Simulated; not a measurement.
# C9H20: single points with varied inputs, part 2 of 2

Gaussian basis; the settings change from run to run.

## (6) PBE0-DH/pcseg-2

The input, in.yaml:

```yaml
crystal:
  periodic: [false, false, false]
  atoms:
    - {symbol: C, position_ang: [-0.236417, 0.853421, -3.175652]}
    - {symbol: C, position_ang: [-0.366525, 1.938112, -2.119061]}
    - {symbol: C, position_ang: [-1.375515, 1.613736, -1.022320]}
    - {symbol: C, position_ang: [-1.100905, 0.334307, -0.238636]}
    - {symbol: C, position_ang: [0.229408, 0.350720, 0.497037]}
    - {symbol: C, position_ang: [0.552837, -0.874660, 1.364809]}
    - {symbol: C, position_ang: [-0.482102, -1.047869, 2.473554]}
    - {symbol: C, position_ang: [0.604906, -2.140196, 0.512465]}
    - {symbol: C, position_ang: [1.922670, -0.650807, 2.000415]}
    - {symbol: H, position_ang: [0.159833, -0.075348, -2.757543]}
    - {symbol: H, position_ang: [-1.207154, 0.623008, -3.625051]}
    - {symbol: H, position_ang: [0.436184, 1.162383, -3.979114]}
    - {symbol: H, position_ang: [-0.668503, 2.874829, -2.599010]}
    - {symbol: H, position_ang: [0.614937, 2.135880, -1.675484]}
    - {symbol: H, position_ang: [-2.372110, 1.540342, -1.473608]}
    - {symbol: H, position_ang: [-1.420063, 2.456354, -0.322248]}
    - {symbol: H, position_ang: [-1.916585, 0.192402, 0.477001]}
    - {symbol: H, position_ang: [-1.143247, -0.523636, -0.916859]}
    - {symbol: H, position_ang: [0.267056, 1.242852, 1.136297]}
    - {symbol: H, position_ang: [1.043832, 0.467094, -0.227703]}
    - {symbol: H, position_ang: [-0.202396, -1.873239, 3.134291]}
    - {symbol: H, position_ang: [-0.558865, -0.143073, 3.083853]}
    - {symbol: H, position_ang: [-1.473782, -1.270025, 2.073296]}
    - {symbol: H, position_ang: [1.322629, -2.032435, -0.306404]}
    - {symbol: H, position_ang: [0.913913, -2.998226, 1.116046]}
    - {symbol: H, position_ang: [-0.368997, -2.377395, 0.078385]}
    - {symbol: H, position_ang: [1.923742, 0.248079, 2.623794]}
    - {symbol: H, position_ang: [2.695218, -0.528954, 1.235582]}
    - {symbol: H, position_ang: [2.206011, -1.497664, 2.631858]}
basis:
  gaussian: {orbitals: pcseg-2}
hamiltonian: {xc: {name: PBE0-DH}}
output: {forces: true}
```

The run is started by

```bash
> dft run in.yaml --threads 5 --pin off --events-out ev --progress --plain --max-ram 66560MiB --backend cuda --devices 0, --max-vram 37GiB
```

Standard output, cut to the lines that bear on the results:

```text
Functional definition: PBE0-DH
  name "PBE0-DH"
  cite "Brémond & Adamo, J. Chem. Phys. 135, 024106 (2011) doi:10.1063/1.3604569"
  cite "Perdew, Burke & Ernzerhof, Phys. Rev. Lett. 77, 3865 (1996) doi:10.1103/PhysRevLett.77.3865"
[...]
3167 factors; integrals over basis functions are off by at most 9.0e-4 eV
[...]
mean field -9645.90428017 eV, -354.4804440676 hartree, gradient 9.1e-6 eV, S^2 0.000000; 0 other end points of the search recorded, 0 dependent functions left out
9 core orbitals not correlated: weight in the atoms' cores, before any rotation towards them, 1.000 or more for the frozen orbitals, at most 0.000 for the correlated occupied ones
reference -9645.90431838 eV, -354.4804454716 hartree; 28, 28 occupied and 513, 513 virtual orbitals, 3167 factors
second order -52.55774185 eV of doubles, -0.00000000 eV of singles
[...]
Atom 19 at     1.043832     0.467094    -0.227703 Å, force    -0.112833    -0.024255     0.094712 eV/Å
Atom 20 at    -0.202396    -1.873239     3.134291 Å, force    -0.031148     0.113168    -0.096413 eV/Å
Atom 21 at    -0.558865    -0.143073     3.083853 Å, force     0.016130    -0.123961    -0.089681 eV/Å
Atom 22 at    -1.473782    -1.270025     2.073296 Å, force     0.143100     0.029078     0.051730 eV/Å
Atom 23 at     1.322629    -2.032435    -0.306404 Å, force    -0.098042    -0.009480     0.118478 eV/Å
Atom 24 at     0.913913    -2.998226     1.116046 Å, force    -0.041971     0.123864    -0.076376 eV/Å
Atom 25 at    -0.368997    -2.377395     0.078385 Å, force     0.134225     0.036724     0.067016 eV/Å
Atom 26 at     1.923742     0.248079     2.623794 Å, force    -0.006704    -0.126319    -0.089343 eV/Å
Atom 27 at     2.695218    -0.528954     1.235582 Å, force    -0.114253    -0.018571     0.103517 eV/Å
Atom 28 at     2.206011    -1.497664     2.631858 Å, force    -0.046960     0.114741    -0.090236 eV/Å
Dipole moment:    -0.012852     0.017154    -0.003711 e Å
```

It took 28 s on 1 × H100 (card shared with other runs) with 5 threads of AMD EPYC 7R13, shared host; peak host memory 4.1 GiB.

Largest force 0.167 eV/Å, dipole 0.10 D.

## (7) B3LYP/def2-SVPD

Options: D4 dispersion, high accuracy.

Edit in.yaml of step 6 so:

```diff
@@ -33,4 +33,5 @@
 basis:
-  gaussian: {orbitals: pcseg-2}
-hamiltonian: {xc: {name: PBE0-DH}}
+  gaussian: {orbitals: def2-SVPD}
+hamiltonian: {xc: {name: B3LYP}, dispersion: d4}
+accuracy: high
 output: {forces: true}
```

The command is unchanged.

Standard output, cut to the lines that bear on the results:

```text
Functional definition: B3LYP
  name "B3LYP"
  cite "Stephens, Devlin, Chabalowski & Frisch, J. Phys. Chem. 98, 11623 (1994) doi:10.1021/j100096a001"
  cite "Becke, Phys. Rev. A 38, 3098 (1988) doi:10.1103/PhysRevA.38.3098"
  cite "Lee, Yang & Parr, Phys. Rev. B 37, 785 (1988) doi:10.1103/PhysRevB.37.785"
  cite "Vosko, Wilk & Nusair, Can. J. Phys. 58, 1200 (1980) doi:10.1139/p80-159"
[...]
6901 factors; integrals over basis functions are off by at most 1.2e-8 eV
[...]
mean field -9654.29640468 eV, -354.7888489547 hartree, gradient 4.9e-8 eV, S^2 0.000000; 0 other end points of the search recorded, 0 dependent functions left out
[...]
reference -9654.29647013 eV, -354.7888513599 hartree; 37, 37 occupied and 303, 303 virtual orbitals, 6901 factors
Total energy: -9655.39191230 eV, -354.8291081173 hartree
[...]
Atom 19 at     1.043832     0.467094    -0.227703 Å, force     0.117509     0.028130    -0.102355 eV/Å
Atom 20 at    -0.202396    -1.873239     3.134291 Å, force     0.035342    -0.145334     0.128436 eV/Å
Atom 21 at    -0.558865    -0.143073     3.083853 Å, force    -0.027782     0.162625     0.115431 eV/Å
Atom 22 at    -1.473782    -1.270025     2.073296 Å, force    -0.185430    -0.041439    -0.055045 eV/Å
Atom 23 at     1.322629    -2.032435    -0.306404 Å, force     0.119882     0.010509    -0.156828 eV/Å
Atom 24 at     0.913913    -2.998226     1.116046 Å, force     0.051659    -0.164817     0.094125 eV/Å
Atom 25 at    -0.368997    -2.377395     0.078385 Å, force    -0.167592    -0.055143    -0.084411 eV/Å
Atom 26 at     1.923742     0.248079     2.623794 Å, force     0.014005     0.164836     0.118997 eV/Å
Atom 27 at     2.695218    -0.528954     1.235582 Å, force     0.154640     0.022596    -0.131845 eV/Å
Atom 28 at     2.206011    -1.497664     2.631858 Å, force     0.066141    -0.148692     0.119567 eV/Å
Dipole moment:    -0.013589     0.016580    -0.003321 e Å
```

Run time: 21 s. Hardware: 1 × H100 (card shared with other runs) with 5 threads of AMD EPYC 7R13, shared host; peak host memory 1.7 GiB.

Largest force 0.232 eV/Å, dipole 0.10 D.

## (8) r2SCANh/def2-TZVPP

Edit in.yaml of step 7 so:

```diff
@@ -33,5 +33,3 @@
 basis:
-  gaussian: {orbitals: def2-SVPD}
-hamiltonian: {xc: {name: B3LYP}, dispersion: d4}
-accuracy: high
-output: {forces: true}
+  gaussian: {orbitals: def2-TZVPP}
+hamiltonian: {xc: {name: r2SCANh}}
```

Launched as before.

Standard output, cut to the lines that bear on the results:

```text
Functional definition: r2SCANh
  name "r2SCANh"
  cite "Bursch, Neugebauer, Ehlert & Grimme, J. Chem. Phys. 156, 134105 (2022) doi:10.1063/5.0086040"
  cite "Furness, Kaplan, Ning, Perdew & Sun, J. Phys. Chem. Lett. 11, 8208 (2020) doi:10.1021/acs.jpclett.0c02405"
  cite "Furness, Kaplan, Ning, Perdew & Sun, J. Phys. Chem. Lett. 11, 9248 (2020) doi:10.1021/acs.jpclett.0c03077"
  parent r2scan
[...]
2800 factors; their error is unknown
[...]
mean field -9657.54682675 eV, -354.9082997627 hartree, gradient 8.5e-6 eV, S^2 0.000000; 0 other end points of the search recorded, 0 dependent functions left out
reference -9657.54684310 eV, -354.9083003636 hartree; 37, 37 occupied and 522, 522 virtual orbitals, 2800 factors
Total energy: -9657.54684310 eV, -354.9083003636 hartree
```

Run time: 16 s. Hardware: 1 × H100 (card shared with other runs) with 5 threads of AMD EPYC 7R13, shared host; peak host memory 1.1 GiB.

## (9) BLYP/ANO-RCC-VTZP

Options: charge +1, multiplicity 2, coordinates scaled by 1.05, density fitting with def2-universal-jkfit.

The input, in.yaml:

```yaml
crystal:
  periodic: [false, false, false]
  atoms:
    - {symbol: C, position_ang: [-0.248238, 0.896092, -3.334435]}
    - {symbol: C, position_ang: [-0.384851, 2.035017, -2.225014]}
    - {symbol: C, position_ang: [-1.444291, 1.694423, -1.073436]}
    - {symbol: C, position_ang: [-1.155950, 0.351023, -0.250567]}
    - {symbol: C, position_ang: [0.240879, 0.368256, 0.521889]}
    - {symbol: C, position_ang: [0.580478, -0.918393, 1.433049]}
    - {symbol: C, position_ang: [-0.506207, -1.100263, 2.597231]}
    - {symbol: C, position_ang: [0.635151, -2.247205, 0.538088]}
    - {symbol: C, position_ang: [2.018804, -0.683348, 2.100436]}
    - {symbol: H, position_ang: [0.167825, -0.079116, -2.895420]}
    - {symbol: H, position_ang: [-1.267512, 0.654159, -3.806303]}
    - {symbol: H, position_ang: [0.457993, 1.220502, -4.178069]}
    - {symbol: H, position_ang: [-0.701928, 3.018570, -2.728961]}
    - {symbol: H, position_ang: [0.645684, 2.242674, -1.759258]}
    - {symbol: H, position_ang: [-2.490715, 1.617359, -1.547289]}
    - {symbol: H, position_ang: [-1.491066, 2.579172, -0.338360]}
    - {symbol: H, position_ang: [-2.012415, 0.202022, 0.500851]}
    - {symbol: H, position_ang: [-1.200409, -0.549818, -0.962701]}
    - {symbol: H, position_ang: [0.280409, 1.304995, 1.193112]}
    - {symbol: H, position_ang: [1.096024, 0.490449, -0.239088]}
    - {symbol: H, position_ang: [-0.212516, -1.966901, 3.291005]}
    - {symbol: H, position_ang: [-0.586809, -0.150227, 3.238045]}
    - {symbol: H, position_ang: [-1.547471, -1.333526, 2.176961]}
    - {symbol: H, position_ang: [1.388760, -2.134057, -0.321724]}
    - {symbol: H, position_ang: [0.959608, -3.148137, 1.171848]}
    - {symbol: H, position_ang: [-0.387446, -2.496265, 0.082304]}
    - {symbol: H, position_ang: [2.019929, 0.260483, 2.754983]}
    - {symbol: H, position_ang: [2.829979, -0.555402, 1.297361]}
    - {symbol: H, position_ang: [2.316312, -1.572547, 2.763451]}
basis:
  gaussian: {orbitals: ANO-RCC-VTZP, fitting: {mean_field: def2-universal-jkfit}}
total_charge: 1
magnetization: {spin_polarized: true, initial_magnetization: 1}
hamiltonian: {xc: {name: BLYP}}
```

Launched as before.

Standard output, cut to the lines that bear on the results:

```text
Functional definition: BLYP
  name "BLYP"
  cite "Becke, Phys. Rev. A 38, 3098 (1988) doi:10.1103/PhysRevA.38.3098"
  cite "Lee, Yang & Parr, Phys. Rev. B 37, 785 (1988) doi:10.1103/PhysRevB.37.785"
[...]
1035 factors; integrals over basis functions are off by at most 5.2e-1 eV
[...]
mean field -9651.35170740 eV, -354.6806333258 hartree, gradient 2.9e-6 eV, S^2 0.751005; 10 other end points of the search recorded, 0 dependent functions left out
reference -9651.35230364 eV, -354.6806552373 hartree; 37, 36 occupied and 513, 514 virtual orbitals, 1035 factors
Total energy: -9651.35230364 eV, -354.6806552373 hartree
Relativity: scalar
```

Run time: 34 s. Hardware: 1 × H100 (card shared with other runs) with 5 threads of AMD EPYC 7R13, shared host; peak host memory 1.3 GiB.

⟨S²⟩ 0.751.

## (10) RPA/aug-cc-pVDZ

Options: correlated electrons set to all, the search for lower states set to full.

The input, in.yaml:

```yaml
crystal:
  periodic: [false, false, false]
  atoms:
    - {symbol: C, position_ang: [-0.236417, 0.853421, -3.175652]}
    - {symbol: C, position_ang: [-0.366525, 1.938112, -2.119061]}
    - {symbol: C, position_ang: [-1.375515, 1.613736, -1.022320]}
    - {symbol: C, position_ang: [-1.100905, 0.334307, -0.238636]}
    - {symbol: C, position_ang: [0.229408, 0.350720, 0.497037]}
    - {symbol: C, position_ang: [0.552837, -0.874660, 1.364809]}
    - {symbol: C, position_ang: [-0.482102, -1.047869, 2.473554]}
    - {symbol: C, position_ang: [0.604906, -2.140196, 0.512465]}
    - {symbol: C, position_ang: [1.922670, -0.650807, 2.000415]}
    - {symbol: H, position_ang: [0.159833, -0.075348, -2.757543]}
    - {symbol: H, position_ang: [-1.207154, 0.623008, -3.625051]}
    - {symbol: H, position_ang: [0.436184, 1.162383, -3.979114]}
    - {symbol: H, position_ang: [-0.668503, 2.874829, -2.599010]}
    - {symbol: H, position_ang: [0.614937, 2.135880, -1.675484]}
    - {symbol: H, position_ang: [-2.372110, 1.540342, -1.473608]}
    - {symbol: H, position_ang: [-1.420063, 2.456354, -0.322248]}
    - {symbol: H, position_ang: [-1.916585, 0.192402, 0.477001]}
    - {symbol: H, position_ang: [-1.143247, -0.523636, -0.916859]}
    - {symbol: H, position_ang: [0.267056, 1.242852, 1.136297]}
    - {symbol: H, position_ang: [1.043832, 0.467094, -0.227703]}
    - {symbol: H, position_ang: [-0.202396, -1.873239, 3.134291]}
    - {symbol: H, position_ang: [-0.558865, -0.143073, 3.083853]}
    - {symbol: H, position_ang: [-1.473782, -1.270025, 2.073296]}
    - {symbol: H, position_ang: [1.322629, -2.032435, -0.306404]}
    - {symbol: H, position_ang: [0.913913, -2.998226, 1.116046]}
    - {symbol: H, position_ang: [-0.368997, -2.377395, 0.078385]}
    - {symbol: H, position_ang: [1.923742, 0.248079, 2.623794]}
    - {symbol: H, position_ang: [2.695218, -0.528954, 1.235582]}
    - {symbol: H, position_ang: [2.206011, -1.497664, 2.631858]}
basis:
  gaussian: {orbitals: aug-cc-pVDZ}
hamiltonian: {xc: {name: HF}}
correlation: {method: rpa, electrons: all}
scf: {lower_state_search: full}
```

The command is unchanged.

Standard output:

```text
Functional definition: HF
  name "HF"
  cite "Fock, Z. Phys. 61, 126 (1930) doi:10.1007/BF01340294"
  parent pbe
  exchange = exact_x
  correlation = 0
3820 factors; integrals over basis functions are off by at most 5.9e-4 eV
mean field evaluation 1: about -9581.5524 eV, gradient 6.0e1 eV
mean field evaluation 2: about -9581.5601 eV, gradient 6.0e1 eV
mean field evaluation 4: about -9591.9120 eV, gradient 6.3e0 eV
mean field evaluation 8: about -9592.0554 eV, gradient 7.8e-2 eV
mean field -9592.05538623 eV, -352.5015337154 hartree, gradient 7.5e-7 eV, S^2 0.000000; 0 other end points of the search recorded, 0 dependent functions left out
reference -9592.05538623 eV, -352.5015337154 hartree; 37, 37 occupied and 350, 350 virtual orbitals, 3820 factors
Total energy: -9637.69289548 eV, -354.1786812459 hartree
```

It took 16 s on 1 × H100 (card shared with other runs) with 5 threads of AMD EPYC 7R13, shared host; peak host memory 2.8 GiB.

## (11) The runs in one table

| level | charge | multiplicity | geometry | functions | energy (eV) | time |
| --- | --- | --- | --- | --- | --- | --- |
| r2SCAN50/STO-3G | 0 | 3 | shaken, point charge | 65 | -9524.548 | 3.5 s |
| BHLYP/x2c-TZVPPall | 0 | 1 | shaken, point charge | 559 | -9637.520 | 18 s |
| BHLYP/STO-3G | 0 | 1 | scaled | 65 | -9533.052 | 2.7 s |
| revPBE/def2-mTZVPP | 0 | 1 | relaxed, point charge | 271 | -9659.893 | 18 s |
| PBE0-DH/pcseg-2 | 0 | 1 | relaxed | 550 | -9652.474 | 28 s |
| B3LYP/def2-SVPD | 0 | 1 | relaxed | 340 | -9655.392 | 21 s |
| r2SCANh/def2-TZVPP | 0 | 1 | relaxed | 559 | -9657.547 | 16 s |
| BLYP/ANO-RCC-VTZP | 1 | 2 | scaled | 550 | -9651.352 | 34 s |
| RPA/aug-cc-pVDZ | 0 | 1 | relaxed | 387 | -9637.693 | 16 s |

## (12) Results

This closing draws on all 2 parts.

```
                                         quantity                    value
                                             runs                        9
                                         quickest      BHLYP/STO-3G, 2.7 s
                                          slowest  BLYP/ANO-RCC-VTZP, 34 s
spread of total energies, same state and geometry                  19.9 eV
                  dipole, same state and geometry           0.10 to 0.10 D
```

In words: Run time spans a factor of 13, from BHLYP/STO-3G to BLYP/ANO-RCC-VTZP. The jobs differ in tasks and options as well as level. Total energies at one charge and spin differ by 20 eV between levels, so only differences within one level mean anything. At the PBE0-D4/def2-TZVP geometry and in the same state, the sound runs without point charges leave forces up to 0.23 eV/Å (B3LYP/def2-SVPD), against 4.6 eV/Å where the atoms were moved.
